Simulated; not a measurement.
# BeHBr (singlet): r2SCAN0, wB97M-V, B2PLYP, RKS PBE0, RPA-PBE over a scan of the distance Br1–Be2, cc-pVTZ

How well do these functionals follow the top wave-function level for BeHBr (singlet) over a scan of the distance Br1–Be2?

The runs use an electronic-structure code, Gaussian basis; cc-pVTZ, all electrons in the functionals, frozen cores in the correlation of double hybrids and RPA.

Plan: r2SCAN0, wB97M-V, B2PLYP, RKS PBE0, RPA-PBE, at 1.764 Å; 1.957 Å; 2.116 Å; 2.723 Å; 3.559 Å; 5.374 Å (not every functional at every point).

18 further runs of the same task are left out: 6 for a known fault of the program, 11 that didn't finish, 1 set aside as unsound or not needed.

### Step 1. What is computed

The geometry derives from a PBE0/def2-TZVP stationary point (not a proven minimum). One bond is set to the value named and the two fragments are kept rigid. No spin-orbit coupling is included. The filled d shell of Br may be among the frozen orbitals whatever the setting's name suggests; the logs give the count.

3 atoms, charge 0, spin multiplicity 1.

Atoms are counted from 1 here; the program's logs count them from 0.

Bond lengths: Br1–Be2 1.957 Å, Be2–H3 1.331 Å. Angles: Br1–Be2–H3 180.0°.

No dispersion term is added; wB97M-V holds VV10 nonlocal correlation.

The geometry shown and the zero of energy belong to the point 1.957 Å. The yardstick, RCCSDT(Q), and other wave-function levels (R restricted, U unrestricted, valence and pair active spaces) come from earlier runs.

### Step 2. r2SCAN0, 1.764 Å

File in.yaml:

```yaml
crystal:
  periodic: [false, false, false]
  atoms:
    - {symbol: Br, position_ang: [0.000000, 0.000000, 1.619600]}
    - {symbol: Be, position_ang: [0.000000, 0.000000, -0.144400]}
    - {symbol: H, position_ang: [0.000000, 0.000000, -1.475200]}
basis:
  gaussian: {orbitals: cc-pVTZ}
hamiltonian: {xc: {name: r2SCAN0}}
```

Launch:

```bash
> dft run in.yaml --threads 1 --pin off --events-out ev --progress --plain --max-ram 2393MiB
```

What it wrote, cut to the lines that bear on the results:

```text
Functional definition: r2SCAN0
  name "r2SCAN0"
  cite "Bursch, Neugebauer, Ehlert & Grimme, J. Chem. Phys. 156, 134105 (2022) doi:10.1063/5.0086040"
  cite "Furness, Kaplan, Ning, Perdew & Sun, J. Phys. Chem. Lett. 11, 8208 (2020) doi:10.1021/acs.jpclett.0c02405"
  cite "Furness, Kaplan, Ning, Perdew & Sun, J. Phys. Chem. Lett. 11, 9248 (2020) doi:10.1021/acs.jpclett.0c03077"
  parent r2scan
[...]
635 factors; their error is unknown
[...]
mean field -70465.56525141 eV, -2589.5617597138 hartree, gradient 2.5e-5 eV, S^2 0.000000; 0 other end points of the search recorded, 0 dependent functions left out
reference -70465.56525970 eV, -2589.5617600184 hartree; 20, 20 occupied and 67, 67 virtual orbitals, 635 factors
Total energy: -70465.56525970 eV, -2589.5617600184 hartree
```

Wall time 1.2 s (1 thread of Intel Xeon 6975P-C, shared host).

### Step 3. r2SCAN0, 1.957 Å

File in.yaml:

```yaml
crystal:
  periodic: [false, false, false]
  atoms:
    - {symbol: Br, position_ang: [0.000000, 0.000000, 1.748400]}
    - {symbol: Be, position_ang: [0.000000, 0.000000, -0.208800]}
    - {symbol: H, position_ang: [0.000000, 0.000000, -1.539600]}
basis:
  gaussian: {orbitals: cc-pVTZ}
hamiltonian: {xc: {name: r2SCAN0}}
```

Same command.

What it wrote, cut to the lines that bear on the results:

```text
Functional definition: r2SCAN0
  name "r2SCAN0"
  cite "Bursch, Neugebauer, Ehlert & Grimme, J. Chem. Phys. 156, 134105 (2022) doi:10.1063/5.0086040"
  cite "Furness, Kaplan, Ning, Perdew & Sun, J. Phys. Chem. Lett. 11, 8208 (2020) doi:10.1021/acs.jpclett.0c02405"
  cite "Furness, Kaplan, Ning, Perdew & Sun, J. Phys. Chem. Lett. 11, 9248 (2020) doi:10.1021/acs.jpclett.0c03077"
  parent r2scan
[...]
635 factors; their error is unknown
[...]
mean field -70465.92879496 eV, -2589.5751196928 hartree, gradient 6.1e-5 eV, S^2 0.000000; 0 other end points of the search recorded, 0 dependent functions left out
reference -70465.92880327 eV, -2589.5751199983 hartree; 20, 20 occupied and 67, 67 virtual orbitals, 635 factors
Total energy: -70465.92880327 eV, -2589.5751199983 hartree
```

Wall time 1.5 s (1 thread of Intel Xeon 6975P-C, shared host).

### Step 4. r2SCAN0, 2.116 Å

File in.yaml:

```yaml
crystal:
  periodic: [false, false, false]
  atoms:
    - {symbol: Br, position_ang: [0.000000, 0.000000, 1.854267]}
    - {symbol: Be, position_ang: [0.000000, 0.000000, -0.261733]}
    - {symbol: H, position_ang: [0.000000, 0.000000, -1.592533]}
basis:
  gaussian: {orbitals: cc-pVTZ}
hamiltonian: {xc: {name: r2SCAN0}}
```

Launched as before.

What it wrote, cut to the lines that bear on the results:

```text
Functional definition: r2SCAN0
  name "r2SCAN0"
  cite "Bursch, Neugebauer, Ehlert & Grimme, J. Chem. Phys. 156, 134105 (2022) doi:10.1063/5.0086040"
  cite "Furness, Kaplan, Ning, Perdew & Sun, J. Phys. Chem. Lett. 11, 8208 (2020) doi:10.1021/acs.jpclett.0c02405"
  cite "Furness, Kaplan, Ning, Perdew & Sun, J. Phys. Chem. Lett. 11, 9248 (2020) doi:10.1021/acs.jpclett.0c03077"
  parent r2scan
[...]
635 factors; their error is unknown
[...]
mean field -70465.74331782 eV, -2589.5683035335 hartree, gradient 6.3e-6 eV, S^2 0.000000; 0 other end points of the search recorded, 0 dependent functions left out
reference -70465.74332624 eV, -2589.5683038430 hartree; 20, 20 occupied and 67, 67 virtual orbitals, 635 factors
Total energy: -70465.74332624 eV, -2589.5683038430 hartree
```

Wall time 1.4 s (1 thread of Intel Xeon 6975P-C, shared host).

From 1.957 Å: +4.3 kcal/mol.

### Step 5. r2SCAN0, 2.723 Å

File in.yaml:

```yaml
crystal:
  periodic: [false, false, false]
  atoms:
    - {symbol: Br, position_ang: [0.000000, 0.000000, 2.258933]}
    - {symbol: Be, position_ang: [0.000000, 0.000000, -0.464067]}
    - {symbol: H, position_ang: [0.000000, 0.000000, -1.794867]}
basis:
  gaussian: {orbitals: cc-pVTZ}
hamiltonian: {xc: {name: r2SCAN0}}
```

Launched as before.

What it wrote, cut to the lines that bear on the results:

```text
Functional definition: r2SCAN0
  name "r2SCAN0"
  cite "Bursch, Neugebauer, Ehlert & Grimme, J. Chem. Phys. 156, 134105 (2022) doi:10.1063/5.0086040"
  cite "Furness, Kaplan, Ning, Perdew & Sun, J. Phys. Chem. Lett. 11, 8208 (2020) doi:10.1021/acs.jpclett.0c02405"
  cite "Furness, Kaplan, Ning, Perdew & Sun, J. Phys. Chem. Lett. 11, 9248 (2020) doi:10.1021/acs.jpclett.0c03077"
  parent r2scan
[...]
635 factors; their error is unknown
[...]
mean field -70463.94219477 eV, -2589.5021134822 hartree, gradient 1.1e-5 eV, S^2 0.000000; 0 other end points of the search recorded, 0 dependent functions left out
reference -70463.94220389 eV, -2589.5021138176 hartree; 20, 20 occupied and 67, 67 virtual orbitals, 635 factors
Total energy: -70463.94220389 eV, -2589.5021138176 hartree
```

Run time: 1.3 s. Hardware: 1 thread of Intel Xeon 6975P-C, shared host.

From 1.957 Å: +45.8 kcal/mol.

### Step 6. r2SCAN0, 3.559 Å

File in.yaml:

```yaml
crystal:
  periodic: [false, false, false]
  atoms:
    - {symbol: Br, position_ang: [0.000000, 0.000000, 2.816267]}
    - {symbol: Be, position_ang: [0.000000, 0.000000, -0.742733]}
    - {symbol: H, position_ang: [0.000000, 0.000000, -2.073533]}
basis:
  gaussian: {orbitals: cc-pVTZ}
magnetization: {spin_polarized: true, initial_magnetization: 0}
hamiltonian: {xc: {name: r2SCAN0}}
```

Same command.

What it wrote, cut to the lines that bear on the results:

```text
Functional definition: r2SCAN0
  name "r2SCAN0"
  cite "Bursch, Neugebauer, Ehlert & Grimme, J. Chem. Phys. 156, 134105 (2022) doi:10.1063/5.0086040"
  cite "Furness, Kaplan, Ning, Perdew & Sun, J. Phys. Chem. Lett. 11, 8208 (2020) doi:10.1021/acs.jpclett.0c02405"
  cite "Furness, Kaplan, Ning, Perdew & Sun, J. Phys. Chem. Lett. 11, 9248 (2020) doi:10.1021/acs.jpclett.0c03077"
  parent r2scan
[...]
635 factors; their error is unknown
[...]
mean field -70461.88009884 eV, -2589.4263328546 hartree, gradient 1.9e-5 eV, S^2 0.317543; 2 other end points of the search recorded, 0 dependent functions left out
reference -70461.88011118 eV, -2589.4263333081 hartree; 20, 20 occupied and 67, 67 virtual orbitals, 635 factors
Total energy: -70461.88011118 eV, -2589.4263333081 hartree
```

Run time: 5.5 s. Hardware: 1 thread of Intel Xeon 6975P-C, shared host.

From the report: ⟨S²⟩ of the determinant 0.318 (pure singlet: 0.00).

From 1.957 Å: +93.4 kcal/mol.

### Step 7. r2SCAN0, 5.374 Å

File in.yaml:

```yaml
crystal:
  periodic: [false, false, false]
  atoms:
    - {symbol: Br, position_ang: [0.000000, 0.000000, 4.026267]}
    - {symbol: Be, position_ang: [0.000000, 0.000000, -1.347733]}
    - {symbol: H, position_ang: [0.000000, 0.000000, -2.678533]}
basis:
  gaussian: {orbitals: cc-pVTZ}
magnetization: {spin_polarized: true, initial_magnetization: 0}
hamiltonian: {xc: {name: r2SCAN0}}
```

Launched as before.

What it wrote, cut to the lines that bear on the results:

```text
Functional definition: r2SCAN0
  name "r2SCAN0"
  cite "Bursch, Neugebauer, Ehlert & Grimme, J. Chem. Phys. 156, 134105 (2022) doi:10.1063/5.0086040"
  cite "Furness, Kaplan, Ning, Perdew & Sun, J. Phys. Chem. Lett. 11, 8208 (2020) doi:10.1021/acs.jpclett.0c02405"
  cite "Furness, Kaplan, Ning, Perdew & Sun, J. Phys. Chem. Lett. 11, 9248 (2020) doi:10.1021/acs.jpclett.0c03077"
  parent r2scan
[...]
635 factors; their error is unknown
[...]
mean field -70460.86061963 eV, -2589.3888676847 hartree, gradient 1.9e-6 eV, S^2 0.865521; 3 other end points of the search recorded, 0 dependent functions left out
reference -70460.86063394 eV, -2589.3888682106 hartree; 20, 20 occupied and 67, 67 virtual orbitals, 635 factors
Total energy: -70460.86063394 eV, -2589.3888682106 hartree
```

Run time: 12 s. Hardware: 1 thread of Intel Xeon 6975P-C, shared host.

From the report: ⟨S²⟩ of the determinant 0.866 (pure singlet: 0.00). The determinant is far from a pure spin state, so its energy mixes those of several spin states (harmless only where they are near-degenerate, as at dissociation).

From 1.957 Å: +116.9 kcal/mol.

### Step 8. wB97M-V, 1.764 Å

File in.yaml:

```yaml
crystal:
  periodic: [false, false, false]
  atoms:
    - {symbol: Br, position_ang: [0.000000, 0.000000, 1.619600]}
    - {symbol: Be, position_ang: [0.000000, 0.000000, -0.144400]}
    - {symbol: H, position_ang: [0.000000, 0.000000, -1.475200]}
basis:
  gaussian: {orbitals: cc-pVTZ}
hamiltonian: {xc: {name: wB97M-V}}
output: {forces: true, orbitals: {seedname: orbitals}}
```

The command is unchanged.

What it wrote, cut to the lines that bear on the results:

```text
Functional definition: wB97M-V
  name "wB97M-V"
  cite "Mardirossian & Head-Gordon, J. Chem. Phys. 144, 214110 (2016) doi:10.1063/1.4952647"
  cite "Becke, J. Chem. Phys. 107, 8554 (1997) doi:10.1063/1.475007"
  cite "Vydrov & Van Voorhis, J. Chem. Phys. 133, 244103 (2010) doi:10.1063/1.3521275"
  # Of w^i u^j: cxij and so on, Table III.
[...]
  gx(w, u) = 1 - cx + cx01*u + cx10*w
[...]
reference -70462.09945341 eV, -2589.4343939864 hartree; 20, 20 occupied and 67, 67 virtual orbitals, 618 factors
Total energy: -70462.09945341 eV, -2589.4343939864 hartree
Atom 0 at     0.000000     0.000000     1.619600 Å, force     0.000000     0.000000     4.511444 eV/Å
Atom 1 at     0.000000     0.000000    -0.144400 Å, force    -0.000000    -0.000000    -4.726396 eV/Å
Atom 2 at     0.000000     0.000000    -1.475200 Å, force     0.000000     0.000000     0.214952 eV/Å
Dipole moment:     0.000000     0.000000     0.083295 e Å
```

Wall time 3.2 s (1 thread of Intel Xeon 6975P-C, shared host).

### Step 9. wB97M-V, 1.957 Å

File in.yaml:

```yaml
crystal:
  periodic: [false, false, false]
  atoms:
    - {symbol: Br, position_ang: [0.000000, 0.000000, 1.748400]}
    - {symbol: Be, position_ang: [0.000000, 0.000000, -0.208800]}
    - {symbol: H, position_ang: [0.000000, 0.000000, -1.539600]}
basis:
  gaussian: {orbitals: cc-pVTZ}
hamiltonian: {xc: {name: wB97M-V}}
output: {forces: true, orbitals: {seedname: orbitals}}
```

Launched as before.

What it wrote, cut to the lines that bear on the results:

```text
Functional definition: wB97M-V
  name "wB97M-V"
  cite "Mardirossian & Head-Gordon, J. Chem. Phys. 144, 214110 (2016) doi:10.1063/1.4952647"
  cite "Becke, J. Chem. Phys. 107, 8554 (1997) doi:10.1063/1.475007"
  cite "Vydrov & Van Voorhis, J. Chem. Phys. 133, 244103 (2010) doi:10.1063/1.3521275"
  # Of w^i u^j: cxij and so on, Table III.
[...]
  gx(w, u) = 1 - cx + cx01*u + cx10*w
[...]
reference -70462.46568284 eV, -2589.4478526696 hartree; 20, 20 occupied and 67, 67 virtual orbitals, 618 factors
Total energy: -70462.46568284 eV, -2589.4478526696 hartree
Atom 0 at     0.000000     0.000000     1.748400 Å, force     0.000000     0.000000    -0.123037 eV/Å
Atom 1 at     0.000000     0.000000    -0.208800 Å, force    -0.000000    -0.000000    -0.107115 eV/Å
Atom 2 at     0.000000     0.000000    -1.539600 Å, force     0.000000     0.000000     0.230152 eV/Å
Dipole moment:     0.000000     0.000000    -0.077287 e Å
```

Run time: 2.8 s. Hardware: 1 thread of Intel Xeon 6975P-C, shared host.

### Step 10. wB97M-V, 2.116 Å

File in.yaml:

```yaml
crystal:
  periodic: [false, false, false]
  atoms:
    - {symbol: Br, position_ang: [0.000000, 0.000000, 1.854267]}
    - {symbol: Be, position_ang: [0.000000, 0.000000, -0.261733]}
    - {symbol: H, position_ang: [0.000000, 0.000000, -1.592533]}
basis:
  gaussian: {orbitals: cc-pVTZ}
hamiltonian: {xc: {name: wB97M-V}}
output: {forces: true, orbitals: {seedname: orbitals}}
```

Same command.

What it wrote, cut to the lines that bear on the results:

```text
Functional definition: wB97M-V
  name "wB97M-V"
  cite "Mardirossian & Head-Gordon, J. Chem. Phys. 144, 214110 (2016) doi:10.1063/1.4952647"
  cite "Becke, J. Chem. Phys. 107, 8554 (1997) doi:10.1063/1.475007"
  cite "Vydrov & Van Voorhis, J. Chem. Phys. 133, 244103 (2010) doi:10.1063/1.3521275"
  # Of w^i u^j: cxij and so on, Table III.
[...]
  gx(w, u) = 1 - cx + cx01*u + cx10*w
[...]
reference -70462.28563689 eV, -2589.4412361032 hartree; 20, 20 occupied and 67, 67 virtual orbitals, 618 factors
Total energy: -70462.28563689 eV, -2589.4412361032 hartree
Atom 0 at     0.000000     0.000000     1.854267 Å, force     0.000000     0.000000    -1.936553 eV/Å
Atom 1 at     0.000000     0.000000    -0.261733 Å, force    -0.000000    -0.000000     1.684724 eV/Å
Atom 2 at     0.000000     0.000000    -1.592533 Å, force     0.000000     0.000000     0.251829 eV/Å
Dipole moment:    -0.000000     0.000000    -0.217389 e Å
```

It took 2.6 s on 1 thread of Intel Xeon 6975P-C, shared host.

From 1.957 Å: +4.2 kcal/mol.

### Step 11. wB97M-V, 2.723 Å

File in.yaml:

```yaml
crystal:
  periodic: [false, false, false]
  atoms:
    - {symbol: Br, position_ang: [0.000000, 0.000000, 2.258933]}
    - {symbol: Be, position_ang: [0.000000, 0.000000, -0.464067]}
    - {symbol: H, position_ang: [0.000000, 0.000000, -1.794867]}
basis:
  gaussian: {orbitals: cc-pVTZ}
hamiltonian: {xc: {name: wB97M-V}}
output: {orbitals: {seedname: orbitals}}
```

Launched as before.

What it wrote, cut to the lines that bear on the results:

```text
Functional definition: wB97M-V
  name "wB97M-V"
  cite "Mardirossian & Head-Gordon, J. Chem. Phys. 144, 214110 (2016) doi:10.1063/1.4952647"
  cite "Becke, J. Chem. Phys. 107, 8554 (1997) doi:10.1063/1.475007"
  cite "Vydrov & Van Voorhis, J. Chem. Phys. 133, 244103 (2010) doi:10.1063/1.3521275"
  # Of w^i u^j: cxij and so on, Table III.
[...]
  gx(w, u) = 1 - cx + cx01*u + cx10*w
[...]
      + integral(e_c_pw_mod_opposite_spin*gos(b97_w_opposite, b97_u_opposite)) + vv10(b, c)
618 factors; their error is unknown
124 factors; integrals over basis functions are off by at most 1.2e-4 eV
[...]
mean field -70460.50327153 eV, -2589.3757353843 hartree, gradient 3.5e-5 eV, S^2 0.000000; 0 other end points of the search recorded, 0 dependent functions left out
reference -70460.50331656 eV, -2589.3757370390 hartree; 20, 20 occupied and 67, 67 virtual orbitals, 618 factors
Total energy: -70460.50331656 eV, -2589.3757370390 hartree
```

Wall time 2.8 s (1 thread of Intel Xeon 6975P-C, shared host).

From 1.957 Å: +45.3 kcal/mol.

### Step 12. wB97M-V, 3.559 Å

File in.yaml:

```yaml
crystal:
  periodic: [false, false, false]
  atoms:
    - {symbol: Br, position_ang: [0.000000, 0.000000, 2.816267]}
    - {symbol: Be, position_ang: [0.000000, 0.000000, -0.742733]}
    - {symbol: H, position_ang: [0.000000, 0.000000, -2.073533]}
basis:
  gaussian: {orbitals: cc-pVTZ}
magnetization: {spin_polarized: true, initial_magnetization: 0}
hamiltonian: {xc: {name: wB97M-V}}
output: {forces: true, orbitals: {seedname: orbitals}}
```

The command is unchanged.

What it wrote, cut to the lines that bear on the results:

```text
Functional definition: wB97M-V
  name "wB97M-V"
  cite "Mardirossian & Head-Gordon, J. Chem. Phys. 144, 214110 (2016) doi:10.1063/1.4952647"
  cite "Becke, J. Chem. Phys. 107, 8554 (1997) doi:10.1063/1.475007"
  cite "Vydrov & Van Voorhis, J. Chem. Phys. 133, 244103 (2010) doi:10.1063/1.3521275"
  # Of w^i u^j: cxij and so on, Table III.
[...]
  gx(w, u) = 1 - cx + cx01*u + cx10*w
[...]
reference -70458.32333892 eV, -2589.2956243386 hartree; 20, 20 occupied and 67, 67 virtual orbitals, 618 factors
Total energy: -70458.32333892 eV, -2589.2956243386 hartree
Atom 0 at     0.000000     0.000000     2.816267 Å, force    -0.000000     0.000000    -2.043782 eV/Å
Atom 1 at     0.000000     0.000000    -0.742733 Å, force    -0.000000    -0.000000     1.698860 eV/Å
Atom 2 at     0.000000     0.000000    -2.073533 Å, force     0.000000     0.000000     0.344922 eV/Å
Dipole moment:    -0.000000     0.000000    -1.485861 e Å
```

Wall time 11 s (1 thread of Intel Xeon 6975P-C, shared host); peak memory 0.34 GiB.

From the report: ⟨S²⟩ of the determinant 0.000 (pure singlet: 0.00).

From 1.957 Å: +95.5 kcal/mol.

### Step 13. wB97M-V, 5.374 Å

File in.yaml:

```yaml
crystal:
  periodic: [false, false, false]
  atoms:
    - {symbol: Br, position_ang: [0.000000, 0.000000, 4.026267]}
    - {symbol: Be, position_ang: [0.000000, 0.000000, -1.347733]}
    - {symbol: H, position_ang: [0.000000, 0.000000, -2.678533]}
basis:
  gaussian: {orbitals: cc-pVTZ}
magnetization: {spin_polarized: true, initial_magnetization: 0}
hamiltonian: {xc: {name: wB97M-V}}
output: {forces: true, orbitals: {seedname: orbitals}}
```

Launched as before.

What it wrote:

```text
Functional definition: wB97M-V
  name "wB97M-V"
  cite "Mardirossian & Head-Gordon, J. Chem. Phys. 144, 214110 (2016) doi:10.1063/1.4952647"
  cite "Becke, J. Chem. Phys. 107, 8554 (1997) doi:10.1063/1.475007"
  cite "Vydrov & Van Voorhis, J. Chem. Phys. 133, 244103 (2010) doi:10.1063/1.3521275"
  # Of w^i u^j: cxij and so on, Table III.
  parameter omega = 0.3/bohr
  parameter cx = 0.15
  parameter cx01 = 1.007
  parameter cx10 = 0.259
  parameter css00 = 0.443
  parameter css04 = -1.437
  parameter css10 = -4.535
  parameter css20 = -3.390
  parameter css43 = 4.278
  parameter cos00 = 1.000
  parameter cos10 = 1.358
  parameter cos20 = 2.924
  parameter cos21 = -8.812
  parameter cos60 = -1.390
  parameter cos61 = 9.142
  parameter b = 6.0
  parameter c = 0.01
  gx(w, u) = 1 - cx + cx01*u + cx10*w
  gss(w, u) = css00 + css04*u^4 + css10*w + css20*w^2 + css43*w^4*u^3
  gos(w, u) = cos00 + cos10*w + (cos20 + cos21*u)*w^2 + (cos60 + cos61*u)*w^6
  exchange = spin_sum(e_x_unif_sr(omega)*gx(b97_w, b97_u_x)) + cx*exact_x_sr(omega) + exact_x_lr(omega)
  correlation = spin_sum(e_c_pw_mod_same_spin*gss(b97_w, b97_u_same))
      + integral(e_c_pw_mod_opposite_spin*gos(b97_w_opposite, b97_u_opposite)) + vv10(b, c)
618 factors; their error is unknown
124 factors; integrals over basis functions are off by at most 1.2e-4 eV
mean field evaluation 1: about -70453.4177 eV, gradient 1.3e1 eV
mean field evaluation 2: about -70243.1186 eV, gradient 7.9e1 eV
mean field evaluation 4: about -70451.7661 eV, gradient 2.0e1 eV
mean field evaluation 8: about -70456.0080 eV, gradient 8.4e-2 eV
mean field evaluation 16: about -70456.1326 eV, gradient 1.6e-3 eV
mean field evaluation 32: about -70457.1376 eV, gradient 9.6e-6 eV
mean field -70457.13763551 eV, -2589.2520505417 hartree, gradient 1.6e-8 eV, S^2 0.969555; 5 other end points of the search recorded, 0 dependent functions left out
the calculation of the forces begins
reference -70457.13768541 eV, -2589.2520523757 hartree; 20, 20 occupied and 67, 67 virtual orbitals, 618 factors
Total energy: -70457.13768541 eV, -2589.2520523757 hartree
Atom 0 at     0.000000     0.000000     4.026267 Å, force    -0.000000     0.000000    -0.065768 eV/Å
Atom 1 at     0.000000     0.000000    -1.347733 Å, force    -0.000000    -0.000000     0.189575 eV/Å
Atom 2 at     0.000000     0.000000    -2.678533 Å, force     0.000000     0.000000    -0.123808 eV/Å
Dipole moment:    -0.000000     0.000000    -0.095488 e Å
```

Wall time 30 s (1 thread of Intel Xeon 6975P-C, shared host); peak memory 0.32 GiB.

From the report: ⟨S²⟩ of the determinant 0.970 (pure singlet: 0.00). The determinant is far from a pure spin state, so its energy mixes those of several spin states (harmless only where they are near-degenerate, as at dissociation).

From 1.957 Å: +122.9 kcal/mol.

### Step 14. B2PLYP, 1.764 Å

File in.yaml:

```yaml
crystal:
  periodic: [false, false, false]
  atoms:
    - {symbol: Br, position_ang: [0.000000, 0.000000, 1.619600]}
    - {symbol: Be, position_ang: [0.000000, 0.000000, -0.144400]}
    - {symbol: H, position_ang: [0.000000, 0.000000, -1.475200]}
basis:
  gaussian: {orbitals: cc-pVTZ}
hamiltonian: {xc: {name: B2PLYP}}
correlation: {electrons: outside_noble_gas}
```

The command is unchanged.

What it wrote, cut to the lines that bear on the results:

```text
Functional definition: B2PLYP
  name "B2PLYP"
  cite "Grimme, J. Chem. Phys. 124, 034108 (2006) doi:10.1063/1.2148954"
  cite "Becke, Phys. Rev. A 38, 3098 (1988) doi:10.1103/PhysRevA.38.3098"
  cite "Lee, Yang & Parr, Phys. Rev. B 37, 785 (1988) doi:10.1103/PhysRevB.37.785"
[...]
530 factors; integrals over basis functions are off by at most 1.5e-3 eV
[...]
mean field -70452.58660279 eV, -2589.0848031742 hartree, gradient 1.7e-6 eV, S^2 0.000000; 0 other end points of the search recorded, 0 dependent functions left out
15 core orbitals not correlated: weight in the atoms' cores, before any rotation towards them, 1.000 or more for the frozen orbitals, at most 0.000 for the correlated occupied ones
reference -70452.58673141 eV, -2589.0848079007 hartree; 5, 5 occupied and 67, 67 virtual orbitals, 530 factors
second order -6.89336387 eV of doubles, -0.00000000 eV of singles
Total energy: -70454.44793965 eV, -2589.1532060421 hartree
```

Wall time 1.3 s (1 thread of Intel Xeon 6975P-C, shared host).

(Continued in part 2 of 2.)
